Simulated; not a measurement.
# Ba2ZnWO6: one candidate structure, part 4 of 4

Where does Ba2ZnWO6 go from the start given, structure reported for this formula (Fm-3m, No. 225)?

DFT PBE, scalar-relativistic, plane waves, PAW.

## Step 5: Changed: mp_grid.shift [0.5, 0.5, 0.5], hubbard.sites [{species: W, l: d, u_eff: 6.0}], hubbard.double_counting fll

The input, input.yaml:

```yaml
crystal:
  lattice:
    - [0.0, 4.0989998958, 4.0989998958]
    - [4.0989998958, 0.0, 4.0989998958]
    - [4.0989998958, 4.0989998958, 0.0]
  atoms:
    - { symbol: Ba, position: [0.25, 0.25, 0.25] }
    - { symbol: Ba, position: [0.75, 0.75, 0.75] }
    - { symbol: Zn, position: [0.5, 0.5, 0.5] }
    - { symbol: W, position: [0.0, 0.0, 0.0] }
    - { symbol: O, position: [0.7631842911, 0.2368157089, 0.2368157089] }
    - { symbol: O, position: [0.2368157089, 0.7631842911, 0.2368157089] }
    - { symbol: O, position: [0.2368157089, 0.7631842911, 0.7631842911] }
    - { symbol: O, position: [0.7631842911, 0.2368157089, 0.7631842911] }
    - { symbol: O, position: [0.2368157089, 0.2368157089, 0.7631842911] }
    - { symbol: O, position: [0.7631842911, 0.7631842911, 0.2368157089] }
basis:
  ecutwfc: 420
kpoints:
  mp_grid: { grid: [6, 6, 6], shift: [0.5, 0.5, 0.5] }
hamiltonian:
  xc: pbe
  hubbard: { sites: [{ species: W, l: d, u_eff: 6.0 }], double_counting: fll }
scf:
  occupations: { method: gaussian, width: 0.02 }
output:
  forces: true
  eigenvalues: true
  stress: true
```

Started as:

```sh
$ dft run input.yaml --threads 1 --pin off --max-ram 2560MiB --backend cpu --events-out ev --progress --plain --runs-dir out
```

Output:

```text
Warning: crystal.symmetry: narrowed to the stabiliser of the k-point mesh — unitary ops 48 → 12; excluded 36 operations that carry a point of the 6×6×6 mesh (shift [0.5, 0.5, 0.5]) off the mesh (the run samples exactly the mesh kpoints.mp_grid names, as under crystal.symmetry.detect: false, and its converged state has the mesh's symmetry, not the crystal's; ε∞, the Born charges and the force constants of a linear response (`dielectric:` by the response, `phonons.method: dfpt`) are averaged over those of the crystal's operations that the state keeps within a tolerance, where `mesh_tensors`, `unaveraged_element` or `gamma_mean_max_change_ev_ang2` stands beside them; a row that `dielectric.field_direction` solves alone is averaged likewise, with nothing beside; a Γ-centred mesh of equal divisions is mapped onto itself by every operation and keeps the whole group, as does a half-shifted one under kpoints.further_shifts: images)
Warning: RAYON_NUM_THREADS=1 ignored (pool sized by the plan → 1); use --threads N
Ba: projections on atomic orbitals take those of the free atom [Kr 4d10] 5s2 5p6 6s2, of charge +0.00 (hamiltonian.pseudopotentials.projection_atoms); the dataset's partial waves leave at most 9.7e-6 of an orbital's norm unspanned inside its sphere
Zn: projections on atomic orbitals take those of the free atom [Ar] 3d10 4s2, of charge +0.00 (hamiltonian.pseudopotentials.projection_atoms); the dataset's partial waves leave at most 6.8e-7 of an orbital's norm unspanned inside its sphere
W: projections on atomic orbitals take those of the free atom [Kr 4d10 4f14] 5s2 5p6 5d4 6s2, of charge +0.00 (hamiltonian.pseudopotentials.projection_atoms); the dataset's partial waves leave at most 6.5e-5 of an orbital's norm unspanned inside its sphere
O: projections on atomic orbitals take those of the free atom [He] 2s2 2p4, of charge +0.00 (hamiltonian.pseudopotentials.projection_atoms); the dataset's partial waves leave at most 1.9e-8 of an orbital's norm unspanned inside its sphere
Engine: dft, x86_64-unknown-linux-gnu
Pseudopotentials: kind: paw
Pseudopotential: Ba, paw, valence charge 10, recommended cutoff 420 eV (normal), Ba.paw
Pseudopotential: Zn, paw, valence charge 12, recommended cutoff 420 eV (normal), Zn.paw
Pseudopotential: W, paw, valence charge 14, recommended cutoff 420 eV (normal), W.paw
Pseudopotential: O, paw, valence charge 6, recommended cutoff 420 eV (normal), O.paw
Functional definition: PBE
  parameter kappa = 0.804
  parameter beta = 0.06672455060314922
  exchange = pbe_x(kappa = kappa, mu = beta*pi^2/3)
  correlation = pbe_c(beta = beta)
Crystal: 10 atoms, lattice volume = 137.741 Å³
Basis set: ecut = 420 eV, 2733 PW (Γ), exchange–correlation on 80×80×80 points (8 copies of the dense FFT grid, shifted against one another)
Bands: 51, of which v1, the nominal top of the filled ones, is band 41 counted from 1 (40 counted from 0)
Symmetry: 12 space group operations
k-points: 28 of 216
Non-local potential: Ba, projectors of the file, l = 0: 3, l = 1: 2, l = 2: 2, l = 3: 2
Non-local potential: Zn, projectors of the file, l = 0: 2, l = 1: 2, l = 2: 3, l = 3: 1
Non-local potential: W, projectors of the file, l = 0: 3, l = 1: 2, l = 2: 2, l = 3: 1
Non-local potential: O, projectors of the file, l = 0: 2, l = 1: 2, l = 2: 1
PAW form: soft (Blöchl's): semilocal exchange-correlation on the pseudo side does not see the compensation charge
PAW one-centre angular grid: Ba, 194 points (default); XC on 64 Gauss nodes
PAW one-centre angular grid: Zn, 590 points (default); XC on 64 Gauss nodes
PAW one-centre angular grid: W, 590 points (default); XC on 64 Gauss nodes
PAW one-centre angular grid: O, 110 points (default); XC on 64 Gauss nodes
Initial density: superposition of atomic densities (chi_scale 0.1, normalization cell, long waves of neutral atoms under a Hubbard term (reshape's long-wave potential 0.01 eV rms, cloud 2.81 Å wide))
Initial wavefunctions: pseudopotential atomic-orbital guess
Functional: x = pbe(κ = 0.804, μ = 0.2195149727645171), c = pbe(β = 0.06672455060314922)
SCF iter   1: F=—  HF=-29016.312193 eV  |F-HF|=—  |Δ(HF+E_count)|=         —  Δρ=8.72e-2  dr2=2.10e1  ethr=3.10e-3  ⟨swp⟩=10.2  Hψ=7523  notcnv=0
preconditioner: auto → Resta (q_TF=auto, 2.502 Å⁻¹)  ε∞=5.3  [insulator: Δε(μ)=3.676 eV  Ē_g=12.807 eV  σ=0.020 eV  W_gap=1.00  n_scr=26 (ndim 8)  ℏωp=26.5 eV  f_vac=0.000  D(μ)=0.00/eV (n_scr^D=0)  ε∞_Penn≈5.3]
SCF iter   2: F=—  HF=-29011.130043 eV  |F-HF|=—  |Δ(HF+E_count)|=    5.18e0  Δρ=3.82e-2  dr2=3.71e0  ethr=3.10e-3  ⟨swp⟩=4.2  Hψ=3370  notcnv=0  defer=85
SCF iter   3: F=—  HF=-29010.204753 eV  |F-HF|=—  |Δ(HF+E_count)|=   9.25e-1  Δρ=1.72e-2  dr2=3.84e-1  ethr=3.10e-3  ⟨swp⟩=4.5  Hψ=2958  notcnv=0  defer=102
SCF iter   4: F=—  HF=-29010.145244 eV  |F-HF|=—  |Δ(HF+E_count)|=   5.95e-2  Δρ=7.88e-3  dr2=1.26e-1  ethr=4.69e-4  ⟨swp⟩=3.2  Hψ=2470  notcnv=0  defer=102
SCF iter   5: F=—  HF=-29010.123872 eV  |F-HF|=—  |Δ(HF+E_count)|=   2.14e-2  Δρ=5.41e-3  dr2=4.15e-2  ethr=1.54e-4  ⟨swp⟩=3.2  Hψ=2813  notcnv=0  defer=106
SCF iter   6: F=—  HF=-29010.118402 eV  |F-HF|=—  |Δ(HF+E_count)|=   5.47e-3  Δρ=1.83e-3  dr2=9.40e-3  ethr=5.06e-5  ⟨swp⟩=3.8  Hψ=2605  notcnv=0  defer=106
SCF iter   7: F=—  HF=-29010.117422 eV  |F-HF|=—  |Δ(HF+E_count)|=   9.79e-4  Δρ=8.99e-4  dr2=1.97e-3  ethr=1.15e-5  ⟨swp⟩=3.8  Hψ=2701  notcnv=0  defer=106
SCF iter   8: F=—  HF=-29010.117208 eV  |F-HF|=—  |Δ(HF+E_count)|=   2.14e-4  Δρ=3.60e-4  dr2=3.31e-4  ethr=2.41e-6  ⟨swp⟩=2.0  Hψ=1633  notcnv=0  defer=106
SCF iter   9: F=—  HF=-29010.117167 eV  |F-HF|=—  |Δ(HF+E_count)|=   4.16e-5  Δρ=6.91e-5  dr2=1.17e-5  ethr=4.04e-7  ⟨swp⟩=2.0  Hψ=2264  notcnv=0  defer=106
SCF iter  10: F=—  HF=-29010.117161 eV  |F-HF|=—  |Δ(HF+E_count)|=   5.18e-6  Δρ=7.58e-6  dr2=6.96e-8  ethr=1.22e-10  ⟨swp⟩=19.4  Hψ=11630  notcnv=0
SCF iter  11: F=-29010.117161 eV  HF=-29010.117161 eV  |F-HF|=5.07e-9  |Δ(HF+E_count)|=   3.28e-8  Δρ=1.92e-6  dr2=7.86e-9  ethr=8.48e-11  ⟨swp⟩=2.8  Hψ=4784  notcnv=0
SCF 1 converged in 11 iterations: F = -29010.117161 eV  dr2 = 7.86e-9
SCF converged after 11 iterations
Free energy (F): -29010.117161 eV
Harris-Foulkes:  -29010.117161 eV  (|F-HF|=5.07e-9)
Internal energy: -29010.117161 eV  (E = F + TS)
E sigma→0 (E₀):  -29010.117161 eV
Fermi energy:    11.306892 eV
--- Per-component energies (eV) ---
  E_band       = -126.767561
  E_kinetic    = 1968.306993
  E_local      = -5316.384754  (includes V_loc(G=0)·N_el)
  E_nonlocal   = 1019.529896
  E_hartree    = 2072.608163
  E_xc         = -1184.996329
  E_vxc        = -1129.632255  (∫ρ·V_xc dr)
  E_hubbard    = 6.972506  (on-site DFT+U / exact-exchange correction)
  E_vhub       = 2.887201  (the Hubbard potential's part of the band-sum identity)
  E_paw        = -21795.147355  (= ΣΔE_a)
  E_vpaw       = -816.703610  (= ΣTr[D̂ρ^β])
  E_aug_tail   = 0.014031  (compensation charges beyond the density's cutoff)
  E_ewald      = -5781.020313
  E_smearing   = -0.000000  (= −TS)
  E_closure    = 0.000000  (closes the sum)
  Σ components = -29010.117161   (vs F -29010.117161, Δ=0.00e0)
--- Forces (eV/Å), atoms counted from 1 ---
  atom   1  Ba     0.00000302     0.00000302     0.00000302
  atom   2  Ba    -0.00000302    -0.00000302    -0.00000302
  atom   3  Zn     0.00000000     0.00000000     0.00000000
  atom   4  W     -0.00000000    -0.00000000    -0.00000000
  atom   5  O     -0.00582404    -0.00000928    -0.00000928
  atom   6  O     -0.00000928    -0.00582404    -0.00000928
  atom   7  O      0.00582404     0.00000928     0.00000928
  atom   8  O      0.00000928     0.00582404     0.00000928
  atom   9  O     -0.00000928    -0.00000928    -0.00582404
  atom  10  O      0.00000928     0.00000928     0.00582404
  max |Σ_I F_I| component: 8.67e-18 eV/Å
--- Stress (GPa, compression-positive) ---
        0.235288      -0.000045      -0.000045
       -0.000045       0.235288      -0.000045
       -0.000045      -0.000045       0.235288
  P = ⅓ Tr σ = 0.2353 GPa (2.353 kbar)
--- Band table (eV; the first three rows and the last of 28) ---
  k-point 0: bands = ["-65.3497", "-29.5213", "-29.5212", "-29.5212", "-15.2368", "-15.0540", "-7.4992", "-6.6888", "-6.6888", "-6.3026", "-6.2697", "-6.2697", "-0.9424", "-0.9424", "-0.9134", "-0.4013", "-0.4013", "-0.3777", "4.0477", "4.4440", "4.4440", "5.3746", "5.3840", "5.3840", "6.8016", "6.8016", "6.8055", "6.8498", "6.8498", "7.0356", "7.5275", "7.5275", "8.5770", "8.5770", "8.6193", "9.1967", "9.3079", "9.3079", "9.6566", "9.6566", "9.6692", "13.2406", "13.2536", "13.2536", "14.8394", "14.8394", "14.9043", "16.1089", "16.1089", "16.1126", "17.9698"]
  k-point 1: bands = ["-65.3497", "-29.5213", "-29.5213", "-29.5212", "-15.2160", "-15.0652", "-7.4999", "-6.7361", "-6.7162", "-6.3982", "-6.2904", "-6.2278", "-0.8620", "-0.8269", "-0.7006", "-0.4142", "-0.3743", "-0.2835", "4.2516", "4.5593", "4.6054", "5.3267", "5.3825", "5.3841", "6.1008", "6.2836", "6.5572", "6.6934", "6.7246", "6.9892", "7.6942", "8.0678", "8.4282", "8.5391", "8.6542", "8.8143", "9.1946", "9.3393", "9.5386", "9.5649", "9.5924", "13.2501", "13.3127", "13.3408", "15.2642", "15.2959", "15.3837", "16.3296", "16.3694", "16.5804", "18.0012"]
  k-point 2: bands = ["-65.3497", "-29.5214", "-29.5213", "-29.5212", "-15.1724", "-15.0941", "-7.4900", "-6.7998", "-6.7766", "-6.5653", "-6.2496", "-6.2076", "-0.6849", "-0.6504", "-0.4439", "-0.4063", "-0.3231", "-0.1262", "4.5508", "4.9193", "5.0053", "5.2931", "5.3743", "5.3843", "5.4738", "5.5748", "6.0479", "6.4716", "6.5161", "6.5566", "8.0166", "8.1705", "8.2918", "8.3589", "8.4196", "8.8000", "9.1745", "9.2064", "9.4082", "9.4283", "9.6281", "13.2918", "13.3666", "13.3848", "15.9534", "16.1017", "16.2337", "16.7803", "16.9927", "17.1054", "17.8225"]
  k-point 27: bands = ["-65.3497", "-29.5214", "-29.5213", "-29.5213", "-15.1354", "-15.1232", "-7.4890", "-6.9259", "-6.7779", "-6.5254", "-6.2492", "-6.2274", "-0.5413", "-0.4860", "-0.4713", "-0.4093", "-0.1606", "-0.1286", "4.5378", "4.9296", "4.9481", "5.2704", "5.3307", "5.3823", "5.4466", "5.5479", "6.1086", "6.3175", "6.4136", "6.5551", "7.9341", "8.1289", "8.1730", "8.3086", "8.3778", "8.7658", "9.1210", "9.1980", "9.2460", "9.2947", "9.5547", "13.2776", "13.4225", "13.4938", "15.6763", "16.7229", "16.9298", "17.1625", "17.1931", "17.4495", "17.5307"]
Occupation matrices written to <dir>
```

It took 13 s on 1 thread of Intel Xeon 6975P-C (Granite Rapids), shared host; peak memory 0.68 GiB.

```tsv
run	ending	energy change	pressure (GPa)	gap (eV)	force (eV/Å)	cycles	time
step 4	converged	0	0.0	3.07	0.00	-	16 s
variant	converged	+704.1 meV/atom (Hubbard term changed: no physical gain or loss)	0.2	3.28	0.01	11	13 s
```

Changing the k-point mesh, Hubbard U and double counting of the Hubbard term moves the energy by +704.1 meV/atom, and the gap on the mesh goes from 3.07 to 3.28 eV. The U term adds an energy of its own, so the shift says nothing about which run is better. A gap read on a mesh depends on which points the mesh holds, and a coarse mesh shifts the density too.

## Step 6: Results

What follows sums up all 4 parts. Changes of volume or cell count from the first structure of part 1.

Formation energies count from the elements, computed with the same settings in runs not shown here.

| quantity | value |
| --- | --- |
| cell (conventional) | a = 8.198 Å, b = 8.198 Å, c = 8.198 Å, α = 90.00°, β = 90.00°, γ = 90.00° |
| space group | Fm-3m (No. 225) |
| volume | 13.77 Å³/atom |
| gap on the mesh | 3.07 eV |
| formation energy from the elements | -2.441 eV/atom |

In words: The space group stayed Fm-3m, and from the first guess the volume went from 13.37 to 13.77 Å³/atom. With -2.44 eV/atom it lies under the elements, which doesn't yet make it stable against other compounds of them. These runs have no spin-orbit coupling; with W it would split and shift bands.
